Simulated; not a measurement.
# HgPd: response to strain

Aim: deform HgPd (equal xx and yy strain of -2 %) and compute stress, forces and field gradients with LAPW, PAW and all-electron datasets made for the crystal.

Computed with an electronic-structure code (DFT PBEsol, scalar-relativistic, unless a step's input says otherwise).

## Step 1: Starting point

The structure is tetragonal, space group P4/mmm (No. 123). Conventional cell: a = 3.030 Å, b = 3.030 Å, c = 3.692 Å, α = 90.00°, β = 90.00°, γ = 90.00°. Around Hg (site symmetry 4/mmm) lie 8 Pd at 2.83 Å and 4 Hg at 3.03 Å. Pd (site symmetry 4/mmm) is surrounded by 8 Hg at 2.83 Å and 4 Pd at 3.03 Å.

Coordinates:

```
CELL_PARAMETERS angstrom
3.02995 0.00000 0.00000
0.00000 3.02995 0.00000
0.00000 0.00000 3.69200
ATOMIC_POSITIONS crystal
Hg 0.00000 0.00000 0.00000
Pd 0.50000 0.50000 0.50000
```

Atoms are numbered in the order of the input: Hg1, Pd2.

## Step 2: The deformed structure

Space group P4/mmm before, P4/mmm after.

## Step 3: All-electron LAPW

File input.yaml:

```yaml
crystal:
  lattice:
    - [2.9693535062, 0.0, 0.0]
    - [0.0, 2.9693535062, 0.0]
    - [0.0, 0.0, 3.692]
  atoms:
    - { symbol: Hg, position: [0.0, 0.0, 0.0] }
    - { symbol: Pd, position: [0.5, 0.5, 0.5] }
kpoints:
  mp_grid: { grid: [11, 11, 9] }
  band_path:
    path:
      - [0.0, 0.0, 0.0]
      - [0.0, 0.5, 0.0]
      - [0.5, 0.5, 0.0]
      - [0.0, 0.0, 0.0]
      - [0.0, 0.0, 0.5]
      - [0.0, 0.5, 0.5]
      - [0.5, 0.5, 0.5]
      - [0.0, 0.0, 0.5]
      - [0.0, 0.5, 0.0]
    npoints: 5
scf:
  occupations: { method: fermi_dirac, width: 0.05 }
hamiltonian:
  xc: pbesol
  pseudopotentials: { kind: all_electron, lapw: { basis_error: 0.0005 } }
output:
  forces: true
  stress: true
  eigenvalues: true
```

On the command line:

```console
> dft run input.yaml --threads 1 --pin off --max-ram 3072MiB --backend cpu --events-out ev --progress --plain --runs-dir out
```

The program printed:

```text
LAPW: plane waves up to 8.596 Å⁻¹, error target 5.0e-4 eV per atom; small_component_spin mean_spin; Pd in spheres of 1.386 Å, 28 of its electrons in bands, Dirac shells []; Hg in spheres of 1.410 Å, 44 of its electrons in bands, Dirac shells []
Engine: dft
Pseudopotentials: kind: all_electron
Pseudopotential: Hg, LAPW, valence charge 44, Koelling and Harmon's equation, gaussian nucleus
Pseudopotential: Pd, LAPW, valence charge 28, Koelling and Harmon's equation, gaussian nucleus
Functional definition: PBEsol
  exchange = pbesol_x
  correlation = pbesol_c
Crystal: 2 atoms, lattice volume = 32.553 Å³
Basis set: ecut = 281.5262869747564 eV, 347 PW (Γ), exchange–correlation at level 2
Bands: 44, of which v1, the nominal top of the filled ones, is band 36 counted from 1 (35 counted from 0)
Symmetry: 16 space group operations
Space group: P4/mmm (ITA 123), of the structure as read, at distance tolerance 3.2e-5 Å
k-points: 105 of 1089
Non-local potential: Hg, projectors of the file, none
Non-local potential: Pd, projectors of the file, none
Initial density: superposition of atomic densities (chi_scale 0.1, normalization cell, long waves kept (reshape's long-wave potential 0.00 eV rms))
Initial wavefunctions: plane waves of lowest kinetic energy (no species holds an atomic orbital)
Functional: x = pbesol(κ = 0.804, μ = 0.12345679012345678), c = pbesol(β = 0.046)
iter 1 solved again at ethr=9.18e-4 eV; its pass at ethr=1.00e-1 eV (dr2=6.61e-1 eV) is discarded
SCF iter   1: F=—  HF=-670926.481646 eV  |F-HF|=—  |Δ(HF+E_count)|=         —  Δρ=4.47e-2  dr2=6.62e-1  ethr=9.18e-4  ⟨swp⟩=2.2  Hψ=27993  notcnv=0
preconditioner: auto → LDOS  [metal: Δε(μ)=0.033 eV  Ē_g=15.476 eV  σ=0.050 eV  W_gap=0.16  n_scr=18 (ndim 8)  ℏωp=30.5 eV  f_vac=0.020  D(μ)=0.60/eV (n_scr^D=2)  β→1.0]
SCF iter   2: F=—  HF=-670927.265782 eV  |F-HF|=—  |Δ(HF+E_count)|=   7.84e-1  Δρ=2.91e-2  dr2=3.81e-1  ethr=9.18e-4  ⟨swp⟩=3.0  Hψ=13482  notcnv=0
preconditioner: auto → Kerker (q_TF=auto, 3.114 Å⁻¹)  [metal: Δε(μ)=0.023 eV  Ē_g=16.595 eV  σ=0.050 eV  W_gap=0.11  n_scr=18 (ndim 8)  ℏωp=30.5 eV  f_vac=0.000  D(μ)=0.84/eV (n_scr^D=6)  β→0.5]
iter 3 solved again at ethr=1.64e-5 eV; its pass at ethr=5.29e-4 eV (dr2=1.18e-2 eV) is discarded
SCF iter   3: F=—  HF=-670925.442716 eV  |F-HF|=—  |Δ(HF+E_count)|=    1.82e0  Δρ=5.38e-3  dr2=1.18e-2  ethr=1.64e-5  ⟨swp⟩=2.0  Hψ=23087  notcnv=0
SCF iter   4: F=—  HF=-670925.408517 eV  |F-HF|=—  |Δ(HF+E_count)|=         —  Δρ=5.31e-3  dr2=9.48e-3  ethr=1.64e-5  ⟨swp⟩=2.0  Hψ=13485  notcnv=0
the basis was enlarged: its passes take 46.3 KiB over the memory plan, 1 of 1 planned eigensolver slots
SCF iter   5: F=—  HF=-670925.405126 eV  |F-HF|=—  |Δ(HF+E_count)|=   3.39e-3  Δρ=2.89e-3  dr2=2.81e-3  ethr=1.32e-5  ⟨swp⟩=2.0  Hψ=12703  notcnv=0
SCF iter   6: F=—  HF=-670925.405480 eV  |F-HF|=—  |Δ(HF+E_count)|=   3.54e-4  Δρ=8.69e-4  dr2=2.96e-4  ethr=3.91e-6  ⟨swp⟩=2.0  Hψ=13229  notcnv=0
SCF iter   7: F=—  HF=-670925.405480 eV  |F-HF|=—  |Δ(HF+E_count)|=   2.60e-8  Δρ=2.90e-4  dr2=1.56e-5  ethr=4.11e-7  ⟨swp⟩=2.0  Hψ=13248  notcnv=0
SCF iter   8: F=—  HF=-670925.405468 eV  |F-HF|=—  |Δ(HF+E_count)|=   1.18e-5  Δρ=9.20e-5  dr2=1.33e-6  ethr=2.17e-8  ⟨swp⟩=2.0  Hψ=13248  notcnv=0
SCF iter   9: F=—  HF=-670925.405467 eV  |F-HF|=—  |Δ(HF+E_count)|=   1.22e-6  Δρ=3.55e-5  dr2=6.73e-7  ethr=1.84e-9  ⟨swp⟩=2.0  Hψ=13248  notcnv=0
SCF iter  10: F=—  HF=-670925.405467 eV  |F-HF|=—  |Δ(HF+E_count)|=   1.63e-7  Δρ=1.76e-5  dr2=2.13e-7  ethr=9.35e-10  ⟨swp⟩=2.0  Hψ=13248  notcnv=0
SCF iter  11: F=-670925.405467 eV  HF=-670925.405467 eV  |F-HF|=3.20e-8  |Δ(HF+E_count)|=   8.17e-8  Δρ=6.21e-6  dr2=3.11e-8  ethr=2.95e-10  ⟨swp⟩=2.0  Hψ=13248  notcnv=0
SCF 1 converged in 11 iterations: F = -670925.405467 eV  dr2 = 3.11e-8
NSCF: frozen V_eff on 41 k-points
SCF converged after 11 iterations
Free energy (F): -670925.405467 eV
Harris-Foulkes:  -670925.405467 eV  (|F-HF|=3.20e-8)
Internal energy: -670925.401778 eV  (E = F + TS)
E sigma→0 (E₀):  -670925.403622 eV
Entropy (-TS):   -0.003689 eV (-1.844 meV/atom)
Fermi energy:    23.620877 eV
--- Per-component energies (eV) ---
  E_band       = -7497.015969
  E_kinetic    = 753725.233740
  E_xc         = -13847.097163
  E_electrostatic = -1410803.538354  (all electrons and nuclei)
  E_smearing   = -0.003689  (= −TS)
  E_closure    = 0.000000  (closes the sum)
  E_atoms      = -670919.907343  (free atoms, spherical and without spin; not in F)
  Σ components = -670925.405467   (vs F -670925.405467, Δ=0.00e0)
  Basis errors (estimates in eV, not in F): energy 1.3e-4 per atom: plane waves 1.1e-4 (5.6e-5 summed), levels above the bands 1.0e-143, relativity 1.4e-8, radial functions 2.0e-5, core shells 4.4e-8; eigenvalues (radial functions only) 8.0e-6; not estimated: angular momenta, meshes, grids; target (lapw.basis_error) 5.0e-4; muffin-tin radii Pd 1.386 Å, Hg 1.410 Å
--- Forces (eV/Å), atoms counted from 1 ---
  atom   1  Hg     0.00000000     0.00000000     0.00000000
  atom   2  Pd     0.00000000    -0.00000000     0.00000000
  max |Σ_I F_I| component: 6.51e-30 eV/Å
--- Stress (GPa, compression-positive) ---
        6.760394       0.000000       0.000000
        0.000000       6.760394       0.000000
        0.000000       0.000000       6.566035
  P = ⅓ Tr σ = 6.6956 GPa (66.956 kbar)
--- Band table (eV; the first three rows and the last of 105) ---
  k-point 0: bands = ["-321.7283", "-321.7234", "-321.7219", "-321.7219", "-321.7070", "-300.8856", "-300.8856", "-300.8818", "-300.8662", "-300.8514", "-91.6831", "-69.6485", "-69.6470", "-69.6470", "-69.6453", "-69.6355", "-69.6355", "-69.6301", "-60.5849", "-40.0627", "-40.0627", "-40.0605", "-26.4005", "-26.3051", "-26.3051", "13.4956", "14.7949", "15.1132", "16.5559", "16.5559", "17.1388", "20.0745", "20.7983", "22.1242", "22.1242", "22.2729", "26.0070", "32.0288", "32.0288", "32.2579", "38.4756", "39.2187", "40.6695", "41.5512"]
  k-point 1: bands = ["-321.7283", "-321.7234", "-321.7219", "-321.7219", "-321.7070", "-300.8856", "-300.8856", "-300.8818", "-300.8662", "-300.8514", "-91.6831", "-69.6485", "-69.6470", "-69.6470", "-69.6453", "-69.6355", "-69.6355", "-69.6301", "-60.5849", "-40.0627", "-40.0627", "-40.0607", "-26.4016", "-26.3051", "-26.3051", "13.6320", "14.8214", "15.2080", "16.5732", "16.5732", "17.1498", "20.0180", "20.7262", "22.0010", "22.0010", "22.2509", "25.0774", "32.3822", "32.3822", "33.4591", "38.5654", "39.0973", "40.6173", "41.5489"]
  k-point 2: bands = ["-321.7283", "-321.7234", "-321.7219", "-321.7219", "-321.7070", "-300.8856", "-300.8856", "-300.8818", "-300.8662", "-300.8514", "-91.6831", "-69.6485", "-69.6470", "-69.6470", "-69.6453", "-69.6355", "-69.6355", "-69.6301", "-60.5849", "-40.0626", "-40.0626", "-40.0613", "-26.4044", "-26.3052", "-26.3052", "13.9918", "14.8906", "15.5145", "16.6189", "16.6189", "17.1778", "19.8737", "20.4466", "21.7049", "21.7049", "22.1951", "23.3990", "33.3642", "33.3642", "36.0142", "38.7989", "38.8111", "40.4643", "41.1961"]
  k-point 104: bands = ["-321.7283", "-321.7234", "-321.7219", "-321.7219", "-321.7070", "-300.8856", "-300.8856", "-300.8818", "-300.8662", "-300.8514", "-91.6800", "-69.6486", "-69.6470", "-69.6470", "-69.6452", "-69.6356", "-69.6356", "-69.6301", "-60.5720", "-40.1128", "-40.1127", "-40.0537", "-26.3924", "-26.3924", "-26.3911", "15.1590", "15.6567", "15.6791", "17.1072", "17.8110", "19.1113", "19.2943", "19.5250", "21.8488", "22.7838", "25.5166", "28.3627", "28.8622", "29.5844", "30.8016", "31.1275", "32.0328", "32.7867", "45.8584"]
```

Wall time 60 s (1 thread of Arm Neoverse V2, shared host); peak memory 0.6 GiB.

Result: pressure 6.70 GPa; no gap.

## Step 4: PAW on the default files

File input.yaml:

```yaml
crystal:
  lattice:
    - [2.9693535062, 0.0, 0.0]
    - [0.0, 2.9693535062, 0.0]
    - [0.0, 0.0, 3.692]
  atoms:
    - { symbol: Hg, position: [0.0, 0.0, 0.0] }
    - { symbol: Pd, position: [0.5, 0.5, 0.5] }
kpoints:
  mp_grid: { grid: [11, 11, 9] }
scf:
  occupations: { method: fermi_dirac, width: 0.05 }
hamiltonian:
  xc: pbesol
  pseudopotentials: { kind: paw }
output:
  forces: true
  stress: true
  eigenvalues: true
  efg: { contact_densities: true }
```

On the command line:

```console
> dft run input.yaml --threads 1 --pin off --max-ram 3072MiB --backend cpu --events-out ev --progress --plain --runs-dir out
```

The program printed:

```text
Pd, Hg: output.efg is read without spin–orbit coupling, which moves field gradients at and beside such atoms by some per cent and up to a factor of two; PAW files take it under magnetization.noncollinear and magnetization.spin_orbit
[... 1 set-up line as earlier in the session ...]
Pseudopotentials: kind: paw
Pseudopotential: Hg, paw, valence charge 20, recommended cutoff 420 eV (normal)
Pseudopotential: Pd, paw, valence charge 18, recommended cutoff 420 eV (normal)
[... 3 set-up lines as earlier in the session ...]
Crystal: 2 atoms, lattice volume = 32.553 Å³
Basis set: ecut = 420 eV, 617 PW (Γ), exchange–correlation on 40×40×50 points (8 copies of the dense FFT grid, shifted against one another)
Bands: 23, of which v1, the nominal top of the filled ones, is band 19 counted from 1 (18 counted from 0)
[... 2 set-up lines as earlier in the session ...]
k-points: 105 of 1089
Non-local potential: Hg, projectors of the file, l = 0: 3, l = 1: 2, l = 2: 2, l = 3: 1
Non-local potential: Pd, projectors of the file, l = 0: 2, l = 1: 2, l = 2: 2, l = 3: 1
PAW form: soft (Blöchl's): semilocal exchange-correlation on the pseudo side does not see the compensation charge
PAW frozen core: Hg, regenerated for the run's functional, and the local potential with it (the file was generated under x = pbe(κ = 0.804, μ = 0.2195149727645171), c = pbe(β = 0.06672455060314922))
PAW frozen core: Pd, regenerated for the run's functional, and the local potential with it (the file was generated under x = pbe(κ = 0.804, μ = 0.2195149727645171), c = pbe(β = 0.06672455060314922))
PAW one-centre angular grid: Hg, 590 points (default); XC on 64 Gauss nodes
PAW one-centre angular grid: Pd, 590 points (default); XC on 64 Gauss nodes
Initial density: superposition of atomic densities (neutral atoms: chi_scale 0, normalization atom), corrected by the library's trained network
Initial wavefunctions: pseudopotential atomic-orbital guess
[... 1 set-up line as earlier in the session ...]
SCF iter   1: F=—  HF=-20575.152633 eV  |F-HF|=—  |Δ(HF+E_count)|=         —  Δρ=1.17e-2  dr2=4.82e-2  ethr=1.77e-3  ⟨swp⟩=5.7  Hψ=9696  notcnv=0
preconditioner: auto → Kerker (q_TF=auto, 2.800 Å⁻¹)  [metal: Δε(μ)=0.132 eV  Ē_g=11.688 eV  σ=0.050 eV  W_gap=0.50  n_scr=14 (ndim 8)  ℏωp=30.5 eV  f_vac=0.000  D(μ)=0.46/eV (n_scr^D=0)]
SCF iter   2: F=—  HF=-20575.143649 eV  |F-HF|=—  |Δ(HF+E_count)|=   8.98e-3  Δρ=2.93e-3  dr2=1.66e-3  ethr=1.27e-4  ⟨swp⟩=2.1  Hψ=4114  notcnv=0  defer=3
SCF iter   3: F=—  HF=-20575.143347 eV  |F-HF|=—  |Δ(HF+E_count)|=   3.02e-4  Δρ=1.40e-3  dr2=3.73e-4  ethr=4.37e-6  ⟨swp⟩=2.3  Hψ=3052  notcnv=0  defer=3
SCF iter   4: F=—  HF=-20575.143254 eV  |F-HF|=—  |Δ(HF+E_count)|=   9.30e-5  Δρ=2.06e-4  dr2=1.49e-5  ethr=9.81e-7  ⟨swp⟩=2.3  Hψ=3586  notcnv=0  defer=3
SCF iter   5: F=—  HF=-20575.143234 eV  |F-HF|=—  |Δ(HF+E_count)|=   2.04e-5  Δρ=5.54e-5  dr2=1.61e-6  ethr=3.93e-8  ⟨swp⟩=2.1  Hψ=3492  notcnv=0  defer=3
SCF iter   6: F=—  HF=-20575.143233 eV  |F-HF|=—  |Δ(HF+E_count)|=   4.31e-7  Δρ=1.89e-5  dr2=1.36e-7  ethr=4.24e-9  ⟨swp⟩=2.4  Hψ=3444  notcnv=0  defer=3
SCF iter   7: F=-20575.143233 eV  HF=-20575.143233 eV  |F-HF|=2.95e-9  |Δ(HF+E_count)|=   3.41e-8  Δρ=4.11e-6  dr2=6.34e-9  ethr=2.63e-10  ⟨swp⟩=4.3  Hψ=8313  notcnv=0
SCF 1 converged in 7 iterations: F = -20575.143233 eV  dr2 = 6.34e-9
SCF converged after 7 iterations
Free energy (F): -20575.143233 eV
Harris-Foulkes:  -20575.143233 eV  (|F-HF|=2.95e-9)
Internal energy: -20575.139547 eV  (E = F + TS)
E sigma→0 (E₀):  -20575.141390 eV
Entropy (-TS):   -0.003686 eV (-1.843 meV/atom)
Fermi energy:    20.588248 eV
--- Per-component energies (eV) ---
  E_band       = -411.376178
  E_kinetic    = 1120.929713
  E_local      = -3791.643230  (includes V_loc(G=0)·N_el)
  E_nonlocal   = 295.685491
  E_hartree    = 1605.755167
  E_xc         = -388.437830
  E_vxc        = -475.336505  (∫ρ·V_xc dr)
  E_paw        = -13485.416100  (= ΣΔE_a)
  E_vpaw       = -772.519634  (= ΣTr[D̂ρ^β])
  E_aug_tail   = 0.001106  (compensation charges beyond the density's cutoff)
  E_ewald      = -5932.645040
  E_core_change = 0.631175  (= ΣΔE_core)
  E_smearing   = -0.003686  (= −TS)
  E_closure    = -0.000000  (closes the sum)
  Σ components = -20575.143233   (vs F -20575.143233, Δ=0.00e0)
--- Forces (eV/Å), atoms counted from 1 ---
  atom   1  Hg    -0.00000000     0.00000000     0.00000000
  atom   2  Pd     0.00000000    -0.00000000     0.00000000
  max |Σ_I F_I| component: 1.24e-29 eV/Å
--- Stress (GPa, compression-positive) ---
        6.779291       0.000000       0.000000
        0.000000       6.779291       0.000000
        0.000000       0.000000       6.575864
  P = ⅓ Tr σ = 6.7115 GPa (67.115 kbar)
--- PAW observables at the nuclei: V_zz in 10²¹ V/m², potentials from the cell's mean, atoms counted from 1 ---
  atom   1  Hg V_zz =    -9.789652   η = 0.0000   by run symmetry: allowed
            electrostatic potential = -16801.179443 V   contact ρ = 14111573.946346 e/Å³
  atom   2  Pd V_zz =    +3.277961   η = 0.0000   by run symmetry: allowed
            electrostatic potential = -7257.620114 V   contact ρ = 864323.639239 e/Å³
--- Band table (eV; the first three rows and the last of 105) ---
  k-point 0: bands = ["-94.7160", "-63.6278", "-43.0955", "-43.0955", "-43.0902", "-29.4409", "-29.3435", "-29.3435", "10.4609", "11.7626", "12.0829", "13.5247", "13.5247", "14.1059", "17.0429", "17.7657", "19.0905", "19.0905", "19.2398", "22.9744", "28.9967", "28.9967", "29.2115"]
  k-point 1: bands = ["-94.7160", "-63.6278", "-43.0955", "-43.0955", "-43.0904", "-29.4421", "-29.3436", "-29.3436", "10.5975", "11.7890", "12.1775", "13.5419", "13.5419", "14.1168", "16.9866", "17.6936", "18.9673", "18.9673", "19.2179", "22.0448", "29.3503", "29.3503", "30.4119"]
  k-point 2: bands = ["-94.7160", "-63.6277", "-43.0954", "-43.0954", "-43.0910", "-29.4449", "-29.3437", "-29.3437", "10.9578", "11.8580", "12.4837", "13.5875", "13.5875", "14.1448", "16.8426", "17.4145", "18.6714", "18.6714", "19.1622", "20.3666", "30.3328", "30.3328", "32.9659"]
  k-point 104: bands = ["-94.7129", "-63.6149", "-43.1455", "-43.1455", "-43.0834", "-29.4316", "-29.4308", "-29.4308", "12.1259", "12.6251", "12.6475", "14.0767", "14.7784", "16.0812", "16.2630", "16.4934", "18.8149", "19.7507", "22.4839", "25.3303", "25.8313", "26.5512", "27.7706"]
```

It took 5.2 s on 1 thread of Arm Neoverse V2, shared host; peak memory 0.4 GiB.

In short: pressure 6.71 GPa; no gap; Vzz Hg1 -9.79 (η = 0.00), Pd2 3.28 (η = 0.00) (10²¹ V/m²).

[end of part 1 of 2]
